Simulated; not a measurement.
**C2H3Br3: single points with varied inputs**

Aim: run C2H3Br3 under a spread of inputs, and see what each costs and gives.

Program: an electronic-structure code, Gaussian basis. Level of theory: the settings change from run to run. These are calculated values, not measurements.

## 1. The molecule

The geometry comes from an earlier relaxation with PBE0-D4 in a triple-zeta def2 set; it is a stationary point, not always the lowest conformer.

SMILES `CC(Br)(Br)Br`, 8 atoms, charge 0, spin multiplicity 1.

Atoms are counted from 1 here; the program's logs count them from 0.

Bond lengths: C1–C2 1.506 Å, C1–H6 1.091 Å, C1–H7 1.091 Å, C1–H8 1.091 Å, C2–Br3 1.942 Å, C2–Br4 1.942 Å, C2–Br5 1.942 Å. Angles: C2–C1–H6 109.6°, C2–C1–H7 109.6°, C2–C1–H8 109.6°, H6–C1–H7 109.4°, H6–C1–H8 109.4°, H7–C1–H8 109.4°, C1–C2–Br3 109.9°, C1–C2–Br4 109.9°, C1–C2–Br5 109.9°, Br3–C2–Br4 109.1°, Br3–C2–Br5 109.1°, Br4–C2–Br5 109.1°.

## 2. LC-wPBE/def2-SVPD

Input file in.yaml:

```yaml
crystal:
  periodic: [false, false, false]
  atoms:
    - {symbol: C, position_ang: [-0.395800, 0.275837, 0.716067]}
    - {symbol: C, position_ang: [0.294651, -0.205352, -0.533059]}
    - {symbol: Br, position_ang: [1.920942, -1.156748, -0.063204]}
    - {symbol: Br, position_ang: [-0.878147, -1.400388, -1.516511]}
    - {symbol: Br, position_ang: [0.748481, 1.308757, -1.661006]}
    - {symbol: H, position_ang: [0.266589, 0.946385, 1.264694]}
    - {symbol: H, position_ang: [-1.308172, 0.809297, 0.447037]}
    - {symbol: H, position_ang: [-0.648565, -0.577797, 1.345991]}
basis:
  gaussian: {orbitals: def2-SVPD}
hamiltonian: {xc: {name: LC-wPBE}}
output: {forces: true}
```

Started as:

```console
dft run in.yaml --threads 2 --pin off --events-out ev --progress --plain --max-ram 32768MiB --backend cpu
```

The log of the run:

```text
Functional definition: LC-wPBE
  name "LC-wPBE"
  cite "Vydrov & Scuseria, J. Chem. Phys. 125, 234109 (2006) doi:10.1063/1.2409292"
  cite "Heyd & Scuseria, J. Chem. Phys. 120, 7274 (2004) doi:10.1063/1.1668634"
  cite "Ernzerhof & Perdew, J. Chem. Phys. 109, 3313 (1998) doi:10.1063/1.476928"
  cite "Perdew, Burke & Ernzerhof, Phys. Rev. Lett. 77, 3865 (1996) doi:10.1103/PhysRevLett.77.3865"
  parent pbe
  parameter omega = 0.4/bohr
  exchange = pbe_x_sr(omega) + exact_x_lr(omega)
  correlation = pbe_c
1847 factors; their error is unknown
648 factors; integrals over basis functions are off by at most 4.0e-5 eV
mean field evaluation 1: about -212202.3535 eV, gradient 3.2e1 eV
mean field evaluation 2: about -212202.7507 eV, gradient 3.1e1 eV
mean field evaluation 4: about -212204.8000 eV, gradient 1.9e0 eV
mean field evaluation 8: about -212204.8121 eV, gradient 1.0e-1 eV
mean field evaluation 16: about -212204.7211 eV, gradient 8.9e-5 eV
mean field -212204.72107496 eV, -7798.3796619787 hartree, gradient 3.5e-6 eV, S^2 0.000000; 0 other end points of the search recorded, 0 dependent functions left out
the calculation of the forces begins
reference -212204.72107497 eV, -7798.3796619791 hartree; 60, 60 occupied and 127, 127 virtual orbitals, 1847 factors
Total energy: -212204.72107497 eV, -7798.3796619791 hartree
Atom 0 at    -0.395800     0.275837     0.716067 Å, force     0.030039    -0.020937    -0.054391 eV/Å
Atom 1 at     0.294651    -0.205352    -0.533059 Å, force     0.175684    -0.122440    -0.317903 eV/Å
Atom 2 at     1.920942    -1.156748    -0.063204 Å, force    -0.271820     0.156967    -0.116989 eV/Å
Atom 3 at    -0.878147    -1.400388    -1.516511 Å, force     0.227581     0.200426     0.142358 eV/Å
Atom 4 at     0.748481     1.308757    -1.661006 Å, force    -0.062624    -0.282909     0.168138 eV/Å
Atom 5 at     0.266589     0.946385     1.264694 Å, force     0.118228     0.123789     0.104290 eV/Å
Atom 6 at    -1.308172     0.809297     0.447037 Å, force    -0.168657     0.098887    -0.044597 eV/Å
Atom 7 at    -0.648565    -0.577797     1.345991 Å, force    -0.048431    -0.153782     0.119094 eV/Å
Dipole moment:    -0.153137     0.106724     0.277056 e Å
```

Run time: 11 s. Hardware: 2 threads of AMD EPYC 7R13, shared host; peak memory 0.57 GiB.

Largest force 0.383 eV/Å, dipole 1.60 D.

## 3. r2SCAN/def2-TZVPP

Options: rVV10 dispersion, the search for lower states set to off.

Edit in.yaml of step 2 so:

```diff
@@ -12,4 +12,4 @@
 basis:
-  gaussian: {orbitals: def2-SVPD}
-hamiltonian: {xc: {name: LC-wPBE}}
-output: {forces: true}
+  gaussian: {orbitals: def2-TZVPP}
+hamiltonian: {xc: {name: r2SCAN}, dispersion: rvv10}
+scf: {lower_state_search: off}
```

Launched as before.

The log of the run:

```text
Functional definition: r2SCAN+rVV10
  name "r2SCAN+rVV10"
  cite "Furness, Kaplan, Ning, Perdew & Sun, J. Phys. Chem. Lett. 11, 8208 (2020) doi:10.1021/acs.jpclett.0c02405"
  cite "Furness, Kaplan, Ning, Perdew & Sun, J. Phys. Chem. Lett. 11, 9248 (2020) doi:10.1021/acs.jpclett.0c03077"
  cite "Vydrov & Van Voorhis, J. Chem. Phys. 133, 244103 (2010) doi:10.1063/1.3521275"
  cite "Sabatini, Gorni & de Gironcoli, Phys. Rev. B 87, 041108(R) (2013) doi:10.1103/PhysRevB.87.041108"
  cite "Ning et al., Phys. Rev. B 106, 075422 (2022) doi:10.1103/PhysRevB.106.075422"
  parent "r2scan"
  parameter k0 = 0.174
  parameter k1 = 0.065
  parameter a1 = 4.9479
  exchange = r2scan_x(k0 = k0, k1 = k1, a1 = a1)
  correlation = r2scan_c + rvv10(11.95, 0.0093)
these checks for a lower state are left out or cut short: stability, starts, cluster_reference, orbital_swaps, neighbouring_geometries, increment
1665 factors; their error is unknown
mean field evaluation 1: about -212248.0134 eV, gradient 5.7e1 eV
mean field evaluation 2: about -212231.5449 eV, gradient 9.4e1 eV
mean field evaluation 4: about -212255.0782 eV, gradient 6.5e0 eV
mean field evaluation 8: about -212255.0819 eV, gradient 5.2e-1 eV
mean field evaluation 16: about -212255.0823 eV, gradient 2.1e-5 eV
mean field -212255.08226437 eV, -7800.2304015535 hartree, gradient 3.9e-6 eV, S^2 0.000000; 0 other end points of the search recorded, 0 dependent functions left out
reference -212255.08227471 eV, -7800.2304019334 hartree; 60, 60 occupied and 188, 188 virtual orbitals, 1665 factors
Total energy: -212255.08227471 eV, -7800.2304019334 hartree
Checks for a lower state left out: stability, starts, cluster_reference, orbital_swaps, neighbouring_geometries, increment
```

Wall time 9.5 s (2 threads of AMD EPYC 7R13, shared host); peak memory 0.45 GiB.

## 4. SPW92/def2-SVP

Set apart from the defaults: unrestricted orbitals, density fitting with def2-universal-jkfit, high accuracy.

Edit in.yaml of step 3 so:

```diff
@@ -12,4 +12,6 @@
 basis:
-  gaussian: {orbitals: def2-TZVPP}
-hamiltonian: {xc: {name: r2SCAN}, dispersion: rvv10}
-scf: {lower_state_search: off}
+  gaussian: {orbitals: def2-SVP, fitting: {mean_field: def2-universal-jkfit}}
+magnetization: {spin_polarized: true, initial_magnetization: 0}
+hamiltonian: {xc: {name: SPW92}}
+accuracy: high
+output: {forces: true}
```

Same command.

The log of the run:

```text
Functional definition: SPW92
  name "SPW92"
  cite "Dirac, Proc. Camb. Phil. Soc. 26, 376 (1930) doi:10.1017/S0305004100016108"
  cite "Slater, Phys. Rev. 81, 385 (1951) doi:10.1103/PhysRev.81.385"
  cite "Perdew & Wang, Phys. Rev. B 45, 13244 (1992) doi:10.1103/PhysRevB.45.13244"
  exchange = slater_x
  correlation = pw_c
1002 factors; integrals over basis functions are off by at most 2.3e-1 eV
mean field evaluation 1: about -211917.7608 eV, gradient 3.8e1 eV
mean field evaluation 2: about -211901.9394 eV, gradient 6.4e1 eV
mean field evaluation 4: about -211924.2554 eV, gradient 4.7e0 eV
mean field evaluation 8: about -211924.3567 eV, gradient 4.9e-2 eV
mean field evaluation 16: about -211924.3567 eV, gradient 1.0e-6 eV
mean field -211924.35672826 eV, -7788.0764622753 hartree, gradient 4.4e-8 eV, S^2 0.000000; 0 other end points of the search recorded, 0 dependent functions left out
the calculation of the forces begins
reference -211924.35673097 eV, -7788.0764623749 hartree; 60, 60 occupied and 79, 79 virtual orbitals, 1002 factors
Total energy: -211924.35673097 eV, -7788.0764623749 hartree
Atom 0 at    -0.395800     0.275837     0.716067 Å, force     0.407685    -0.284115    -0.737419 eV/Å
Atom 1 at     0.294651    -0.205352    -0.533059 Å, force    -0.073086     0.050932     0.132168 eV/Å
Atom 2 at     1.920942    -1.156748    -0.063204 Å, force    -0.072672     0.042779    -0.016032 eV/Å
Atom 3 at    -0.878147    -1.400388    -1.516511 Å, force     0.048328     0.053253     0.046777 eV/Å
Atom 4 at     0.748481     1.308757    -1.661006 Å, force    -0.021938    -0.063775     0.053019 eV/Å
Atom 5 at     0.266589     0.946385     1.264694 Å, force     0.413534     0.406960     0.324540 eV/Å
Atom 6 at    -1.308172     0.809297     0.447037 Å, force    -0.553481     0.322854    -0.177509 eV/Å
Atom 7 at    -0.648565    -0.577797     1.345991 Å, force    -0.148369    -0.528888     0.374456 eV/Å
Dipole moment:    -0.144780     0.100900     0.261938 e Å
```

Run time: 6 s. Hardware: 2 threads of AMD EPYC 7R13, shared host; peak memory 0.31 GiB.

Largest force 0.889 eV/Å, dipole 1.52 D, ⟨S²⟩ 0.000.

## 5. PBE-QIDH/STO-3G

This run has a point charge of 0.50 e beside it.

Edit in.yaml of step 4 so:

```diff
@@ -12,6 +12,4 @@
 basis:
-  gaussian: {orbitals: def2-SVP, fitting: {mean_field: def2-universal-jkfit}}
-magnetization: {spin_polarized: true, initial_magnetization: 0}
-hamiltonian: {xc: {name: SPW92}}
-accuracy: high
+  gaussian: {orbitals: STO-3G, point_charges: [{charge: 0.50, position_ang: [6.340, 0.521, 0.688]}]}
+hamiltonian: {xc: {name: PBE-QIDH}}
 output: {forces: true}
```

Same command.

The log of the run:

```text
Functional definition: PBE-QIDH
  name "PBE-QIDH"
  cite "Brémond, Sancho-García, Pérez-Jiménez & Adamo, J. Chem. Phys. 141, 031101 (2014) doi:10.1063/1.4890314"
  cite "Perdew, Burke & Ernzerhof, Phys. Rev. Lett. 77, 3865 (1996) doi:10.1103/PhysRevLett.77.3865"
  parameter a = 3^(-1/3)
  parameter c = 1/3
  exchange = (1 - a)*pbe_x + a*exact_x
  correlation = (1 - c)*pbe_c + c*(mp2_os + mp2_ss)
730 factors; integrals over basis functions are off by at most 2.2e-5 eV
mean field evaluation 1: about -209893.2143 eV, gradient 3.7e1 eV
mean field evaluation 2: about -209893.3043 eV, gradient 3.7e1 eV
mean field evaluation 4: about -209898.4822 eV, gradient 1.3e0 eV
mean field evaluation 8: about -209898.4924 eV, gradient 9.7e-3 eV
mean field -209898.49237997 eV, -7713.6273206557 hartree, gradient 1.9e-6 eV, S^2 0.000000; 0 other end points of the search recorded, 0 dependent functions left out
29 core orbitals not correlated: weight in the atoms' cores, before any rotation towards them, 1.000 or more for the frozen orbitals, at most 0.000 for the correlated occupied ones
reference -209898.49238541 eV, -7713.6273208557 hartree; 31, 31 occupied and 7, 7 virtual orbitals, 730 factors
second order -4.51941988 eV of doubles, -0.00000000 eV of singles
the calculation of the forces begins
mean field evaluation 16: about -209898.4924 eV, gradient 1.9e-6 eV
Total energy: -209899.99885870 eV, -7713.6826827281 hartree
Atom 0 at    -0.395800     0.275837     0.716067 Å, force    -0.523527     0.390096     1.050076 eV/Å
Atom 1 at     0.294651    -0.205352    -0.533059 Å, force     0.711921    -0.631818    -1.719834 eV/Å
Atom 2 at     1.920942    -1.156748    -0.063204 Å, force     0.358885    -0.174869     0.284869 eV/Å
Atom 3 at    -0.878147    -1.400388    -1.516511 Å, force    -0.287937    -0.174799    -0.026463 eV/Å
Atom 4 at     0.748481     1.308757    -1.661006 Å, force     0.052745     0.397519    -0.084584 eV/Å
Atom 5 at     0.266589     0.946385     1.264694 Å, force     0.009908     0.152846     0.212704 eV/Å
Atom 6 at    -1.308172     0.809297     0.447037 Å, force    -0.198392     0.122920     0.077032 eV/Å
Atom 7 at    -0.648565    -0.577797     1.345991 Å, force    -0.112937    -0.077233     0.216286 eV/Å
Dipole moment:    -0.212455     0.109357     0.256735 e Å
```

Wall time 4.7 s (2 threads of AMD EPYC 7R13, shared host); peak memory 0.25 GiB.

Largest force 1.966 eV/Å, dipole 1.68 D.

## 6. PBE0/def2-TZVPD

Options: charge +1, multiplicity 2, D4 dispersion.

Edit in.yaml of step 5 so:

```diff
@@ -12,4 +12,6 @@
 basis:
-  gaussian: {orbitals: STO-3G, point_charges: [{charge: 0.50, position_ang: [6.340, 0.521, 0.688]}]}
-hamiltonian: {xc: {name: PBE-QIDH}}
+  gaussian: {orbitals: def2-TZVPD}
+total_charge: 1
+magnetization: {spin_polarized: true, initial_magnetization: 1}
+hamiltonian: {xc: {name: PBE0}, dispersion: d4}
 output: {forces: true}
```

Started as:

```console
dft run in.yaml --threads 2 --pin off --events-out ev --progress --plain --max-ram 32768MiB --backend cuda --devices 0, --max-vram 18GiB
```

The log of the run:

```text
Functional definition: PBE0
  name "PBE0"
  cite "Adamo & Barone, J. Chem. Phys. 110, 6158 (1999) doi:10.1063/1.478522"
  cite "Perdew, Burke & Ernzerhof, Phys. Rev. Lett. 77, 3865 (1996) doi:10.1103/PhysRevLett.77.3865"
  parent pbe
  parameter a = 0.25
  parameter kappa = 0.804
  parameter beta = 0.06672455060314922
  exchange = (1 - a)*pbe_x(kappa = kappa, mu = beta*pi^2/3) + a*exact_x
  correlation = pbe_c(beta = beta)
1917 factors; their error is unknown
mean field evaluation 1: about -212214.2189 eV, gradient 4.9e1 eV
mean field evaluation 2: about -212180.3132 eV, gradient 8.7e1 eV
mean field evaluation 4: about -212224.7093 eV, gradient 6.9e0 eV
mean field evaluation 8: about -212225.8447 eV, gradient 5.5e-1 eV
mean field evaluation 16: about -212225.8452 eV, gradient 5.0e-4 eV
mean field evaluation 32: about -212225.7776 eV, gradient 2.1e0 eV
mean field -212225.84522082 eV, -7799.1559600205 hartree, gradient 1.1e-5 eV, S^2 0.754206; 5 other end points of the search recorded, 0 dependent functions left out
the calculation of the forces begins
reference -212225.84525727 eV, -7799.1559613601 hartree; 60, 59 occupied and 212, 213 virtual orbitals, 1917 factors
Total energy: -212226.08702560 eV, -7799.1648461823 hartree
Atom 0 at    -0.395800     0.275837     0.716067 Å, force     0.026307    -0.018335    -0.047614 eV/Å
Atom 1 at     0.294651    -0.205352    -0.533059 Å, force    -0.266909     0.186025     0.483103 eV/Å
Atom 2 at     1.920942    -1.156748    -0.063204 Å, force    -0.286891     0.147575    -0.462729 eV/Å
Atom 3 at    -0.878147    -1.400388    -1.516511 Å, force     0.518493     0.217733    -0.044600 eV/Å
Atom 4 at     0.748481     1.308757    -1.661006 Å, force     0.050411    -0.561855    -0.003019 eV/Å
Atom 5 at     0.266589     0.946385     1.264694 Å, force    -0.005253     0.015308     0.027470 eV/Å
Atom 6 at    -1.308172     0.809297     0.447037 Å, force    -0.021489     0.013921     0.019084 eV/Å
Atom 7 at    -0.648565    -0.577797     1.345991 Å, force    -0.014668    -0.000372     0.028306 eV/Å
Dipole moment:    -0.157888     0.110033     0.285619 e Å
```

Wall time 15 s (1 × H100 (card shared with other runs) with 2 threads of AMD EPYC 7R13, shared host); peak host memory 1.1 GiB.

Largest force 0.582 eV/Å, ⟨S²⟩ 0.754.

## 7. PBE0/def2-TZVPP

This run has D3(BJ) with three-body dispersion.

Edit in.yaml of step 6 so:

```diff
@@ -12,6 +12,3 @@
 basis:
-  gaussian: {orbitals: def2-TZVPD}
-total_charge: 1
-magnetization: {spin_polarized: true, initial_magnetization: 1}
-hamiltonian: {xc: {name: PBE0}, dispersion: d4}
-output: {forces: true}
+  gaussian: {orbitals: def2-TZVPP}
+hamiltonian: {xc: {name: PBE0}, dispersion: d3bjatm}
```

Started as:

```console
dft run in.yaml --threads 2 --pin off --events-out ev --progress --plain --max-ram 32768MiB --backend cpu
```

The log of the run:

```text
Functional definition: PBE0
  name "PBE0"
  cite "Adamo & Barone, J. Chem. Phys. 110, 6158 (1999) doi:10.1063/1.478522"
  cite "Perdew, Burke & Ernzerhof, Phys. Rev. Lett. 77, 3865 (1996) doi:10.1103/PhysRevLett.77.3865"
  parent pbe
  parameter a = 0.25
  parameter kappa = 0.804
  parameter beta = 0.06672455060314922
  exchange = (1 - a)*pbe_x(kappa = kappa, mu = beta*pi^2/3) + a*exact_x
  correlation = pbe_c(beta = beta)
1776 factors; their error is unknown
mean field evaluation 1: about -212230.0422 eV, gradient 4.5e1 eV
mean field evaluation 2: about -212226.7436 eV, gradient 5.6e1 eV
mean field evaluation 4: about -212234.4205 eV, gradient 3.3e0 eV
mean field evaluation 8: about -212234.4424 eV, gradient 2.1e-2 eV
mean field evaluation 16: about -212235.7290 eV, gradient 8.6e-5 eV
mean field -212235.72900156 eV, -7799.5191822634 hartree, gradient 2.4e-5 eV, S^2 0.000000; 0 other end points of the search recorded, 0 dependent functions left out
reference -212235.72902969 eV, -7799.5191832971 hartree; 60, 60 occupied and 188, 188 virtual orbitals, 1776 factors
Total energy: -212235.99351854 eV, -7799.5289030829 hartree
```

Wall time 11 s (2 threads of AMD EPYC 7R13, shared host); peak memory 0.92 GiB.

## 8. wB97X/def2-TZVPP

This run has coordinates scaled by 1.25, relativity set to scalar.

Input file in.yaml:

```yaml
crystal:
  periodic: [false, false, false]
  atoms:
    - {symbol: C, position_ang: [-0.494750, 0.344796, 0.895084]}
    - {symbol: C, position_ang: [0.368313, -0.256691, -0.666324]}
    - {symbol: Br, position_ang: [2.401178, -1.445935, -0.079005]}
    - {symbol: Br, position_ang: [-1.097684, -1.750486, -1.895639]}
    - {symbol: Br, position_ang: [0.935601, 1.635946, -2.076258]}
    - {symbol: H, position_ang: [0.333236, 1.182981, 1.580868]}
    - {symbol: H, position_ang: [-1.635215, 1.011621, 0.558797]}
    - {symbol: H, position_ang: [-0.810706, -0.722246, 1.682488]}
basis:
  gaussian: {orbitals: def2-TZVPP}
hamiltonian: {xc: {name: wB97X}, pseudopotentials: {relativity: scalar}}
output: {forces: true}
```

Launched as before.

The log of the run:

```text
Functional definition: wB97X
  name "wB97X"
  cite "Chai & Head-Gordon, J. Chem. Phys. 128, 084106 (2008) doi:10.1063/1.2834918"
  cite "Becke, J. Chem. Phys. 107, 8554 (1997) doi:10.1063/1.475007"
  parameter omega = 0.3/bohr
  parameter cx = 0.157706
  parameter cx1 = 0.726479
  parameter cx2 = 1.04760
  parameter cx3 = -5.70635
  parameter cx4 = 13.2794
  parameter css1 = -4.33879
  parameter css2 = 18.2308
  parameter css3 = -31.7430
  parameter css4 = 17.2901
  parameter cos1 = 2.37031
  parameter cos2 = -11.3995
  parameter cos3 = 6.58405
  parameter cos4 = -3.78132
  # The coefficients of nought are those of the uniform gas.
  exchange = spin_sum(e_x_unif_sr(omega)*poly(b97_u_x, 1 - cx, cx1, cx2, cx3, cx4)) + cx*exact_x_sr(omega)
      + exact_x_lr(omega)
  correlation = spin_sum(e_c_pw_same_spin*poly(b97_u_same, 1, css1, css2, css3, css4))
      + integral(e_c_pw_opposite_spin*poly(b97_u_opposite, 1, cos1, cos2, cos3, cos4))
1761 factors; their error is unknown
297 factors; integrals over basis functions are off by at most 4.0e-5 eV
mean field evaluation 1: about -214271.6750 eV, gradient 3.3e1 eV
mean field evaluation 2: about -214262.2864 eV, gradient 7.7e1 eV
mean field evaluation 4: about -214275.6867 eV, gradient 2.8e0 eV
mean field evaluation 8: about -214275.7203 eV, gradient 1.1e-1 eV
mean field evaluation 16: about -214276.5279 eV, gradient 1.1e-2 eV
mean field -214276.52793142 eV, -7874.5171596324 hartree, gradient 5.6e-5 eV, S^2 0.000000; 0 other end points of the search recorded, 0 dependent functions left out
the calculation of the forces begins
reference -214276.52789652 eV, -7874.5171583498 hartree; 60, 60 occupied and 188, 188 virtual orbitals, 1761 factors
Total energy: -214276.52789652 eV, -7874.5171583498 hartree
Relativity: scalar
Atom 0 at    -0.494750     0.344796     0.895084 Å, force    -0.395016     0.275221     0.713426 eV/Å
Atom 1 at     0.368313    -0.256691    -0.666324 Å, force    -0.583683     0.406808     1.055877 eV/Å
Atom 2 at     2.401178    -1.445935    -0.079005 Å, force    -3.065622     1.790531    -0.939718 eV/Å
Atom 3 at    -1.097684    -1.750486    -1.895639 Å, force     2.255231     2.253555     1.822617 eV/Å
Atom 4 at     0.935601     1.635946    -2.076258 Å, force    -0.836767    -2.896155     2.097269 eV/Å
Atom 5 at     0.333236     1.182981     1.580868 Å, force    -2.682966    -2.984213    -2.635586 eV/Å
Atom 6 at    -1.635215     1.011621     0.558797 Å, force     4.068211    -2.396234     0.870239 eV/Å
Atom 7 at    -0.810706    -0.722246     1.682488 Å, force     1.240613     3.550487    -2.984124 eV/Å
Dipole moment:    -0.286055     0.199352     0.517522 e Å
```

Wall time 29 s (2 threads of AMD EPYC 7R13, shared host); peak memory 1.3 GiB.

Largest force 4.801 eV/Å, dipole 3.00 D.

[end of part 1 of 2]
